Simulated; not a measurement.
# ScCuO2: structure types compared, part 2 of 4

2 trial structures of ScCuO2 are relaxed, then compared.

DFT PBE, scalar-relativistic, plane waves, PAW. Earlier steps stand in the parts before.

## Step 4: Relaxing cell and atoms (candidate A)

input.yaml

```yaml
crystal:
  lattice:
    - [1.6211610632, 0.9359777762, 5.7145049787]
    - [-1.6211610632, 0.9359777762, 5.7145049787]
    - [0.0, -1.8719555524, 5.7145049787]
  atoms:
    - { symbol: Sc, position: [0.5, 0.5, 0.5] }
    - { symbol: Cu, position: [0.0, 0.0, 0.0] }
    - { symbol: O, position: [0.1072265041, 0.1072265041, 0.1072265041] }
    - { symbol: O, position: [0.8927734959, 0.8927734959, 0.8927734959] }
basis:
  ecutwfc: 420
kpoints:
  mp_grid: { grid: [12, 12, 12] }
hamiltonian:
  xc: pbe
scf:
  occupations: { method: gaussian, width: 0.02 }
output:
  forces: true
  stress: true
  eigenvalues: true
relax:
  adjacent_minimum: "off"
  f_tol: 0.01
  max_steps: 80
  cell: { stress_tol: 0.05 }
```

Launch:

```
dft run input.yaml --threads 1 --pin off --max-ram 2560MiB --backend cpu --events-out ev --progress --plain --runs-dir out
```

Output:

```text
Warning: RAYON_NUM_THREADS=1 ignored (pool sized by the plan → 1); use --threads N
basis.fft_grid_basis auto: the FFT boxes are laid along the combinations [[1, 0, -1], [0, 1, -1], [0, 0, 1]] of the cell's own vectors, 3.242, 3.242 and 6.013 Å long. The dense box has 24×24×45 points. Along the cell's own vectors, as sized, it would have 45×45×45, 3.52 times as many. Of the 12 symmetry operations that the crystal satisfies within crystal.symmetry.tolerance (time reversal apart; of a slab, those that keep its plane) the dense box along the cell's own vectors carries 12, and the one as laid loses 8 of those. basis.fft_grid_basis: typed keeps the cell's own vectors: state it where this run's energies or levels are differenced outside the engine with another run's, or held beside a run that keeps those vectors.
Engine: dft, aarch64-unknown-linux-gnu
Pseudopotentials: kind: paw
Pseudopotential: Sc, paw, valence charge 11, recommended cutoff 420 eV (normal), Sc.paw
Pseudopotential: Cu, paw, valence charge 19, recommended cutoff 420 eV (normal), Cu.paw
Pseudopotential: O, paw, valence charge 6, recommended cutoff 420 eV (normal), O.paw
Functional definition: PBE
  parameter kappa = 0.804
  parameter beta = 0.06672455060314922
  exchange = pbe_x(kappa = kappa, mu = beta*pi^2/3)
  correlation = pbe_c(beta = beta)
Crystal: 4 atoms, lattice volume = 52.026 Å³
Basis set: ecut = 420 eV, 1039 PW (Γ), FFT grids on a1−a3, a2−a3, a3, exchange–correlation on 48×48×90 points (8 copies of the dense FFT grid, shifted against one another)
Bands: 26, of which v1, the nominal top of the filled ones, is band 21 counted from 1 (20 counted from 0)
Symmetry: 12 space group operations
Space group: R-3m (ITA 166), of the structure as read, at distance tolerance 3.7e-5 Å
k-points: 189 of 1728
Non-local potential: Sc, projectors of the file, l = 0: 3, l = 1: 2, l = 2: 3, l = 3: 1
Non-local potential: Cu, projectors of the file, l = 0: 3, l = 1: 2, l = 2: 3, l = 3: 1
Non-local potential: O, projectors of the file, l = 0: 2, l = 1: 2, l = 2: 1
PAW form: soft (Blöchl's): semilocal exchange-correlation on the pseudo side does not see the compensation charge
PAW one-centre angular grid: Sc, 590 points (default); XC on 64 Gauss nodes
PAW one-centre angular grid: Cu, 590 points (default); XC on 64 Gauss nodes
PAW one-centre angular grid: O, 110 points (default); XC on 64 Gauss nodes
Initial density: superposition of atomic densities (neutral atoms: chi_scale 0, normalization atom), corrected by the library's trained network
Initial wavefunctions: pseudopotential atomic-orbital guess
Functional: x = pbe(κ = 0.804, μ = 0.2195149727645171), c = pbe(β = 0.06672455060314922)
SCF iter   1: F=—  HF=-9900.384131 eV  |F-HF|=—  |Δ(HF+E_count)|=         —  Δρ=8.98e-4  dr2=1.08e-4  ethr=1.77e-3  ⟨swp⟩=5.2  Hψ=17729  notcnv=0
preconditioner: auto → none  [insulator: Δε(μ)=2.243 eV  Ē_g=13.313 eV  σ=0.020 eV  W_gap=1.00  n_scr=16 (ndim 8)  ℏωp=29.1 eV  f_vac=0.018  D(μ)=0.00/eV (n_scr^D=0)  ε∞_Penn≈5.8]
SCF iter   2: F=—  HF=-9900.384955 eV  |F-HF|=—  |Δ(HF+E_count)|=   8.24e-4  Δρ=4.97e-4  dr2=5.18e-5  ethr=2.58e-7  ⟨swp⟩=3.1  Hψ=13168  notcnv=0  defer=99
SCF iter   3: F=—  HF=-9900.385069 eV  |F-HF|=—  |Δ(HF+E_count)|=   1.14e-4  Δρ=7.54e-4  dr2=1.78e-4  ethr=1.23e-7  ⟨swp⟩=2.0  Hψ=8701  notcnv=0  defer=99
SCF iter   4: F=—  HF=-9900.385083 eV  |F-HF|=—  |Δ(HF+E_count)|=   1.40e-5  Δρ=1.23e-4  dr2=5.23e-6  ethr=1.23e-7  ⟨swp⟩=2.0  Hψ=8606  notcnv=0  defer=99
SCF iter   5: F=—  HF=-9900.385085 eV  |F-HF|=—  |Δ(HF+E_count)|=   1.68e-6  Δρ=4.76e-5  dr2=9.37e-7  ethr=1.25e-8  ⟨swp⟩=2.0  Hψ=7182  notcnv=0  defer=99
SCF iter   6: F=-9900.385084 eV  HF=-9900.385084 eV  |F-HF|=7.45e-8  |Δ(HF+E_count)|=   2.23e-7  Δρ=1.57e-5  dr2=6.01e-8  ethr=2.38e-10  ⟨swp⟩=5.9  Hψ=20852  notcnv=0
SCF 1 converged in 6 iterations: F = -9900.385084 eV  dr2 = 6.01e-8
relax step   1: F+E_penalty+E_count = -9900.38508440 eV  Δ(F+E_penalty+E_count) = +0.000e0 eV  max|allowed force component| = 1.216e-2 eV/Å  Δτ_max = 0.0000 Å  P = +0.133 GPa  Ω = 52.026 Å³  (6 SCF iters, dr2 threshold 1.00e-7 eV, accepted)
Crystal: 4 atoms, lattice volume = 52.068 Å³
Initial density: handed on by an earlier stage of this run
Initial wavefunctions: those handed on with the density
iter 1 solved again at ethr=3.16e-8 eV; its pass at ethr=3.10e-3 eV (dr2=1.33e-5 eV) is discarded
SCF iter   1: F=—  HF=-9900.385031 eV  |F-HF|=—  |Δ(HF+E_count)|=         —  Δρ=1.68e-4  dr2=1.24e-5  ethr=3.16e-8  ⟨swp⟩=2.2  Hψ=24133  notcnv=0
preconditioner: auto → none  [insulator: Δε(μ)=2.248 eV  Ē_g=13.313 eV  σ=0.020 eV  W_gap=1.00  n_scr=16 (ndim 8)  ℏωp=29.1 eV  f_vac=0.018  D(μ)=0.00/eV (n_scr^D=0)  ε∞_Penn≈5.8]
SCF iter   2: F=—  HF=-9900.384985 eV  |F-HF|=—  |Δ(HF+E_count)|=   4.60e-5  Δρ=2.79e-4  dr2=3.06e-5  ethr=2.95e-8  ⟨swp⟩=2.0  Hψ=8694  notcnv=0
SCF iter   3: F=—  HF=-9900.384980 eV  |F-HF|=—  |Δ(HF+E_count)|=   5.84e-6  Δρ=5.29e-5  dr2=7.23e-7  ethr=2.95e-8  ⟨swp⟩=2.0  Hψ=8694  notcnv=0
SCF iter   4: F=-9900.384980 eV  HF=-9900.384979 eV  |F-HF|=2.32e-8  |Δ(HF+E_count)|=   7.75e-8  Δρ=1.58e-5  dr2=3.77e-8  ethr=2.02e-10  ⟨swp⟩=3.0  Hψ=17914  notcnv=0
SCF 2 converged in 4 iterations: F = -9900.384980 eV  dr2 = 3.77e-8
relax step   2: F+E_penalty+E_count = -9900.38497952 eV  Δ(F+E_penalty+E_count) = +1.049e-4 eV  max|allowed force component| = 4.747e-3 eV/Å  Δτ_max = 0.0006 Å  P = +0.041 GPa  Ω = 52.068 Å³  energy of the carried Pulay correction = -1.262e-4 eV  (4 SCF iters, dr2 threshold 8.49e-8 eV, accepted)
Crystal: 4 atoms, lattice volume = 52.077 Å³
iter 1 solved again at ethr=4.47e-9 eV; its pass at ethr=3.10e-3 eV (dr2=1.88e-6 eV) is discarded
SCF iter   1: F=—  HF=-9900.385007 eV  |F-HF|=—  |Δ(HF+E_count)|=         —  Δρ=6.71e-5  dr2=1.66e-6  ethr=4.47e-9  ⟨swp⟩=2.1  Hψ=24141  notcnv=0
preconditioner: auto → none  [insulator: Δε(μ)=2.245 eV  Ē_g=13.311 eV  σ=0.020 eV  W_gap=1.00  n_scr=16 (ndim 8)  ℏωp=29.1 eV  f_vac=0.018  D(μ)=0.00/eV (n_scr^D=0)  ε∞_Penn≈5.8]
SCF iter   2: F=—  HF=-9900.384957 eV  |F-HF|=—  |Δ(HF+E_count)|=   4.95e-5  Δρ=9.28e-5  dr2=3.36e-6  ethr=3.94e-9  ⟨swp⟩=2.0  Hψ=8694  notcnv=0
SCF iter   3: F=—  HF=-9900.384957 eV  |F-HF|=—  |Δ(HF+E_count)|=   6.50e-7  Δρ=2.64e-5  dr2=2.08e-7  ethr=3.94e-9  ⟨swp⟩=2.0  Hψ=8687  notcnv=0
SCF iter   4: F=-9900.384957 eV  HF=-9900.384957 eV  |F-HF|=5.87e-9  |Δ(HF+E_count)|=   2.78e-8  Δρ=6.63e-6  dr2=1.59e-8  ethr=7.75e-11  ⟨swp⟩=3.0  Hψ=16958  notcnv=0
SCF 3 converged in 4 iterations: F = -9900.384957 eV  dr2 = 1.59e-8
relax step   3: F+E_penalty+E_count = -9900.38495651 eV  Δ(F+E_penalty+E_count) = +2.301e-5 eV  max|allowed force component| = 2.823e-3 eV/Å  Δτ_max = 0.0000 Å  P = +0.004 GPa  Ω = 52.077 Å³  energy of the carried Pulay correction = -1.542e-4 eV  (4 SCF iters, dr2 threshold 3.25e-8 eV, accepted)
Initial wavefunctions: pseudopotential atomic-orbital guess (no wavefunctions were taken with the density)
iter 1 solved again at ethr=7.68e-8 eV; its pass at ethr=3.10e-3 eV (dr2=3.23e-5 eV) is discarded
SCF iter   1: F=—  HF=-9900.385110 eV  |F-HF|=—  |Δ(HF+E_count)|=         —  Δρ=1.10e-4  dr2=1.47e-7  ethr=7.68e-8  ⟨swp⟩=3.1  Hψ=31499  notcnv=0
preconditioner: auto → none  [insulator: Δε(μ)=2.244 eV  Ē_g=13.310 eV  σ=0.020 eV  W_gap=1.00  n_scr=16 (ndim 8)  ℏωp=29.1 eV  f_vac=0.018  D(μ)=0.00/eV (n_scr^D=0)  ε∞_Penn≈5.8]
SCF iter   2: F=—  HF=-9900.385119 eV  |F-HF|=—  |Δ(HF+E_count)|=   8.43e-6  Δρ=5.52e-5  dr2=3.83e-8  ethr=3.50e-10  ⟨swp⟩=2.0  Hψ=8668  notcnv=0
SCF iter   3: F=—  HF=-9900.385139 eV  |F-HF|=—  |Δ(HF+E_count)|=   2.04e-5  Δρ=1.48e-5  dr2=5.65e-8  ethr=9.12e-11  ⟨swp⟩=2.1  Hψ=7892  notcnv=0
SCF iter   4: F=—  HF=-9900.385140 eV  |F-HF|=—  |Δ(HF+E_count)|=   4.00e-7  Δρ=4.59e-6  dr2=7.97e-9  ethr=9.12e-11  ⟨swp⟩=2.0  Hψ=8083  notcnv=0
SCF iter   5: F=—  HF=-9900.385140 eV  |F-HF|=—  |Δ(HF+E_count)|=   1.82e-8  Δρ=9.35e-7  dr2=1.57e-10  ethr=1.90e-11  ⟨swp⟩=2.0  Hψ=5971  notcnv=0
SCF iter   6: F=-9900.385140 eV  HF=-9900.385140 eV  |F-HF|=2.78e-10  |Δ(HF+E_count)|=   3.77e-9  Δρ=3.46e-7  dr2=2.66e-11  ethr=1.00e-12  ⟨swp⟩=4.0  Hψ=15983  notcnv=0
SCF 4 converged in 6 iterations: F = -9900.385140 eV  dr2 = 2.66e-11
relax step   4: F+E_penalty+E_count = -9900.38513963 eV  Δ(F+E_penalty+E_count) = -1.831e-4 eV  max|allowed force component| = 2.811e-3 eV/Å  Δτ_max = 0.0000 Å  P = +0.009 GPa  Ω = 52.077 Å³  stress off target by 1.38e-2 GPa  SCF on the basis re-selected at this cell (its energy is not comparable with the rows above)  (6 SCF iters)
basis re-selected at this cell: Δ(F+E_penalty+E_count) = -1.831e-4 eV, ΔP = +0.005 GPa vs the last step (what re-selecting the basis moved, of the pressure what is left beyond the Pulay correction that the steps carried, after the strain that the cell walked since its last selection, with what the two solves' SCF thresholds leave and, on support functions, any second-order correction that the steps lacked; it is no measure of the basis error at this ecutwfc). This SCF's stress stands 1.38e-2 GPa from its target on what of the cell is left free (relax.cell.stress_tol is 5.00e-2 GPa) and its largest allowed force component is 2.81e-3 eV/Å (relax.f_tol is 1.00e-2 eV/Å): within both
SCF converged after 6 iterations
Free energy (F): -9900.385140 eV
Harris-Foulkes:  -9900.385140 eV  (|F-HF|=2.78e-10)
Internal energy: -9900.385140 eV  (E = F + TS)
E sigma→0 (E₀):  -9900.385140 eV
Fermi energy:    10.307733 eV
--- Per-component energies (eV) ---
  E_band       = -639.696752
  E_kinetic    = 912.962286
  E_local      = -6649.153479  (includes V_loc(G=0)·N_el)
  E_nonlocal   = 569.471949
  E_hartree    = 2802.144471
  E_xc         = -341.814729
  E_vxc        = -433.433265  (∫ρ·V_xc dr)
  E_paw        = -2936.986266  (= ΣΔE_a)
  E_vpaw       = -643.838778  (= ΣTr[D̂ρ^β])
  E_aug_tail   = 0.005191  (compensation charges beyond the density's cutoff)
  E_ewald      = -4257.014563
  E_smearing   = -0.000000  (= −TS)
  E_closure    = 0.000000  (closes the sum)
  Σ components = -9900.385140   (vs F -9900.385140, Δ=0.00e0)
--- Forces (eV/Å), atoms counted from 1 ---
  atom   1  Sc    -0.00000000     0.00000000    -0.00000000
  atom   2  Cu     0.00000000     0.00000000     0.00000000
  atom   3  O     -0.00000000     0.00000000     0.00281057
  atom   4  O      0.00000000    -0.00000000    -0.00281057
  max |Σ_I F_I| component: 4.63e-18 eV/Å
--- Stress (GPa, compression-positive) ---
        0.006835       0.000000       0.000000
        0.000000       0.006835      -0.000000
        0.000000      -0.000000       0.013848
  P = ⅓ Tr σ = 0.0092 GPa (0.092 kbar)
--- Band table (eV; the first three rows and the last of 189) ---
  k-point 0: bands = ["-101.9850", "-59.5653", "-59.2825", "-59.2825", "-39.6341", "-18.4066", "-18.0672", "-18.0672", "-9.3758", "-8.1419", "2.7340", "4.8372", "4.8372", "6.1124", "6.4505", "7.1122", "7.1122", "7.9377", "7.9377", "8.3015", "8.3015", "11.6625", "12.5443", "12.5443", "13.3968", "15.5783"]
  k-point 1: bands = ["-101.9850", "-59.5653", "-59.2827", "-59.2825", "-39.6304", "-18.3967", "-18.1079", "-18.0737", "-9.3107", "-8.1720", "2.8130", "4.7167", "4.8776", "6.2227", "6.3501", "7.0208", "7.0913", "7.9278", "7.9675", "8.3142", "8.3258", "11.7656", "12.5295", "12.6392", "13.3899", "15.2354"]
  k-point 2: bands = ["-101.9849", "-59.5653", "-59.2833", "-59.2827", "-39.6203", "-18.3703", "-18.2159", "-18.0916", "-9.1353", "-8.2528", "3.0328", "4.5081", "4.9887", "5.9225", "6.4167", "6.7918", "7.1916", "7.9143", "8.0438", "8.3656", "8.3896", "12.0125", "12.4956", "12.8815", "13.3590", "14.8983"]
  k-point 188: bands = ["-101.9850", "-59.5654", "-59.2825", "-59.2825", "-39.6341", "-18.4087", "-18.0672", "-18.0672", "-9.2073", "-8.3587", "3.9813", "4.3830", "5.0662", "5.0662", "6.3857", "6.3857", "6.5312", "7.9422", "7.9422", "8.9355", "8.9355", "12.5160", "12.5160", "12.9857", "13.1252", "15.0781"]
--- Relaxed structure (3 steps of the walk, 3 accepted, 1 SCFs on fresh bases) ---
  F+E_penalty+E_count = -9900.38513963 eV   max|allowed force component| = 2.811e-3 eV/Å   (the final SCF, on the basis selected at the relaxed cell)
  cell:  # Å, volume = 52.0769 Å³
    - [1.6218509700182868, 0.9363760941255133, 5.715214648945281]
    - [-1.6218509700182868, 0.9363760941255133, 5.715214648945281]
    - [-2.7787193003372316e-33, -1.8727521882510265, 5.715214648945281]
  atoms:
    - { symbol: Sc, position: [0.5, 0.5, 0.5] }
    - { symbol: Cu, position: [-6.772931663794173e-36, -3.090406390240448e-35, 3.767699556619865e-35] }
    - { symbol: O, position: [0.10725819330527028, 0.10725819330527028, 0.10725819330527028] }
    - { symbol: O, position: [0.8927418066947297, 0.8927418066947297, 0.8927418066947297] }
```

Wall time 41 s (1 thread of Arm Neoverse V2, shared host); peak memory 0.5 GiB.

Relaxation path:

| step | energy from step 1 (eV/cell) | largest force component (eV/Å) | pressure (GPa) | volume (Å³) |
| --- | --- | --- | --- | --- |
| 1 | 0.0000 | 0.0122 | 0.13 | 52.03 |
| 2 | 0.0001 | 0.0047 | 0.04 | 52.07 |
| 3 | 0.0001 | 0.0028 | 0.00 | 52.08 |
| 4 | -0.0001 | 0.0028 | 0.01 | 52.08 |

Step 1 is the start. Step 4 repeats the geometry before it on a plane-wave basis chosen anew for that cell, so its energy need not be comparable with the rows above.

Lengths and angles in the start's conventional setting:

|  | before | after | change |
| --- | --- | --- | --- |
| a (Å) | 3.242 | 3.244 | 0.0 % |
| b (Å) | 3.242 | 3.244 | 0.0 % |
| c (Å) | 17.144 | 17.146 | 0.0 % |
| volume (Å³/atom) | 13.01 | 13.02 | +0.1 % |
| shortest distance (Å) | 1.838 | 1.839 | 0.0 % |
| space group (0.01 Å) | R-3m | R-3m | same |

Forces and stress were held to the start's 12 operations: a distortion of lower symmetry was not tested.

## Step 5: Changed: hubbard.sites [{species: Cu, l: d, u_eff: 5.0}], hubbard.double_counting fll, occupations.width 0.3

input.yaml

```yaml
crystal:
  lattice:
    - [1.62185097, 0.9363760941, 5.7152146489]
    - [-1.62185097, 0.9363760941, 5.7152146489]
    - [0.0, -1.8727521883, 5.7152146489]
  atoms:
    - { symbol: Sc, position: [0.5, 0.5, 0.5] }
    - { symbol: Cu, position: [0.0, 0.0, 0.0] }
    - { symbol: O, position: [0.1072581933, 0.1072581933, 0.1072581933] }
    - { symbol: O, position: [0.8927418067, 0.8927418067, 0.8927418067] }
basis:
  ecutwfc: 420
kpoints:
  mp_grid: { grid: [12, 12, 12] }
hamiltonian:
  xc: pbe
  hubbard: { sites: [{ species: Cu, l: d, u_eff: 5.0 }], double_counting: fll }
scf:
  occupations: { method: gaussian, width: 0.3 }
output:
  forces: true
  eigenvalues: true
  stress: true
```

Launch:

```
dft run input.yaml --threads 1 --pin off --max-ram 2560MiB --backend cpu --events-out ev --progress --plain --runs-dir out
```

Output, shortened:

```text
Warning: RAYON_NUM_THREADS=1 ignored (pool sized by the plan → 1); use --threads N
[...]
Sc: projections on atomic orbitals take those of the free atom [Ne] 3s2 3p6 3d1 4s2, of charge +0.00 (hamiltonian.pseudopotentials.projection_atoms); the dataset's partial waves leave at most 3.7e-7 of an orbital's norm unspanned inside its sphere
[...]
  atom   2  Cu     0.00000000     0.00000000     0.00000000
  atom   3  O      0.00000000    -0.00000000     0.41126679
  atom   4  O      0.00000000     0.00000000    -0.41126679
[...]
--- Stress (GPa, compression-positive) ---
       -0.324572       0.000000       0.000000
        0.000000      -0.324572      -0.000000
        0.000000      -0.000000       4.780599
  P = ⅓ Tr σ = 1.3772 GPa (13.772 kbar)
--- Band table (eV; the first three rows and the last of 189) ---
[... band rows left out ...]
[...]
Occupation matrices written to <dir>
```

It took 16 s on 1 thread of Arm Neoverse V2, shared host; peak memory 0.64 GiB.

```csv
run,ending,energy change,pressure (GPa),gap (eV),force (eV/Å),cycles,time
step 4,converged,0,0.0,2.24,0.00,-,41 s
variant,converged,+165.2 meV/atom (σ→0) (Hubbard term changed: no physical gain or loss),1.4,3.07,0.41,9,16 s
```

Changing the Hubbard U, double counting of the Hubbard term and smearing moves the energy by +165.2 meV/atom (σ→0 values), and the pressure goes from 0.0 to 1.4 GPa, the gap on the mesh goes from 2.24 to 3.07 eV and the largest force goes from 0.00 to 0.41 eV/Å. The U term adds an energy of its own, so the shift says nothing about which run is better.

## Step 6: Candidate B: structure reported for this formula (P6_3/mmc, No. 194)

It takes space group P6_3/mmc (No. 194, hexagonal). The conventional cell has a = 3.219 Å, b = 3.219 Å, c = 11.404 Å, α = 90.00°, β = 90.00°, γ = 120.00°. Sc (site symmetry -3m) has 6 O at 2.12 Å in its first shell of neighbours. Cu (site symmetry -6m2) has 2 O at 1.83 Å in its first shell of neighbours. O (site symmetry 3m) is surrounded by 1 Cu at 1.83 Å and 3 Sc at 2.12 Å.

```cif
data_structure
_symmetry_space_group_name_H-M 'P 1'
_symmetry_Int_Tables_number 1
_cell_length_a 3.2189
_cell_length_b 3.2189
_cell_length_c 11.4040
_cell_angle_alpha 90.000
_cell_angle_beta 90.000
_cell_angle_gamma 120.000
_cell_volume 102.33
loop_
_atom_site_label
_atom_site_type_symbol
_atom_site_fract_x
_atom_site_fract_y
_atom_site_fract_z
_atom_site_occupancy
Sc1 Sc 0.00000 0.00000 0.00000 1
Sc2 Sc 0.00000 0.00000 0.50000 1
Cu1 Cu 0.33333 0.66667 0.25000 1
Cu2 Cu 0.66667 0.33333 0.75000 1
O1 O 0.33333 0.66667 0.08955 1
O2 O 0.66667 0.33333 0.58955 1
O3 O 0.33333 0.66667 0.41045 1
O4 O 0.66667 0.33333 0.91045 1
```

## Step 7: A first look at the start (candidate B)

input.yaml

```yaml
crystal:
  lattice:
    - [3.2189003584, 0.0, 0.0]
    - [-1.6094501792, 2.7876494827, 0.0]
    - [0.0, 0.0, 11.404]
  atoms:
    - { symbol: Sc, position: [0.0, 0.0, 0.0] }
    - { symbol: Sc, position: [0.0, 0.0, 0.5] }
    - { symbol: Cu, position: [0.3333333333, 0.6666666667, 0.25], spin: 1.0 }
    - { symbol: Cu, position: [0.6666666667, 0.3333333333, 0.75], spin: 1.0 }
    - { symbol: O, position: [0.3333333333, 0.6666666667, 0.08955] }
    - { symbol: O, position: [0.6666666667, 0.3333333333, 0.58955] }
    - { symbol: O, position: [0.3333333333, 0.6666666667, 0.41045] }
    - { symbol: O, position: [0.6666666667, 0.3333333333, 0.91045] }
basis:
  ecutwfc: 420
kpoints:
  mp_grid: { grid: [6, 6, 2] }
hamiltonian:
  xc: pbe
scf:
  occupations: { method: gaussian, width: 0.1 }
  lower_state_search: "off"
output:
  forces: true
  stress: true
  eigenvalues: true
  populations: true
magnetization:
  spin_polarized: true
```

Launch:

```
dft run input.yaml --threads 1 --pin off --max-ram 2560MiB --backend cpu --events-out ev --progress --plain --runs-dir out
```

Output, shortened:

```text
[...]
SCF converged after 17 iterations
Magnetization: 0.0000 μB (42.0000 up, 42.0000 down)
Absolute magnetization: 0.0000 μB (∫|ρ↑−ρ↓|, with the PAW one-centre terms)
Spin contamination: 0.0000 ħ² per cell (⟨S²⟩ above its minimum at these occupations)
[...]
Free energy (F): -19800.758913 eV
[...]
E sigma→0 (E₀):  -19800.758913 eV
Fermi energy:    10.589155 eV
[...]
--- Forces (eV/Å), atoms counted from 1 ---
[...]
  P = ⅓ Tr σ = 2.3627 GPa (23.627 kbar)
--- Band table (eV; the first three rows and the last of 28) ---
[...]
--- Löwdin populations: 8 sites ---
  site symbol       q [e]    m [muB]
     0     Sc      9.8621    -0.0000
     1     Sc      9.8621    -0.0000
     2     Cu     18.4007    -0.0000
     3     Cu     18.4007    -0.0000
     4      O      6.7992     0.0000
     5      O      6.7992     0.0000
     6      O      6.7992     0.0000
     7      O      6.7992     0.0000
  spilling = 0.003302 (of n_electrons = 84.000000)
```

It took 14 s on 1 thread of Arm Neoverse V2, shared host; peak memory 0.45 GiB.

By site:

```csv
atom,Löwdin electrons
Sc1,9.86
Sc2,9.86
Cu3,18.40
Cu4,18.40
O5,6.80
O6,6.80
O7,6.80
O8,6.80
```

The Löwdin counts miss 0.28 of the 84 electrons, which the atomic orbitals do not span, so they are no charges.

Read-out: pressure 2.4 GPa, largest force 0.05 eV/Å, gap on this mesh 2.35 eV. By this gap the next run takes a mesh of 12×12×4 and a smearing of 0.02 eV.

(Part 2 of 4 ends here.)
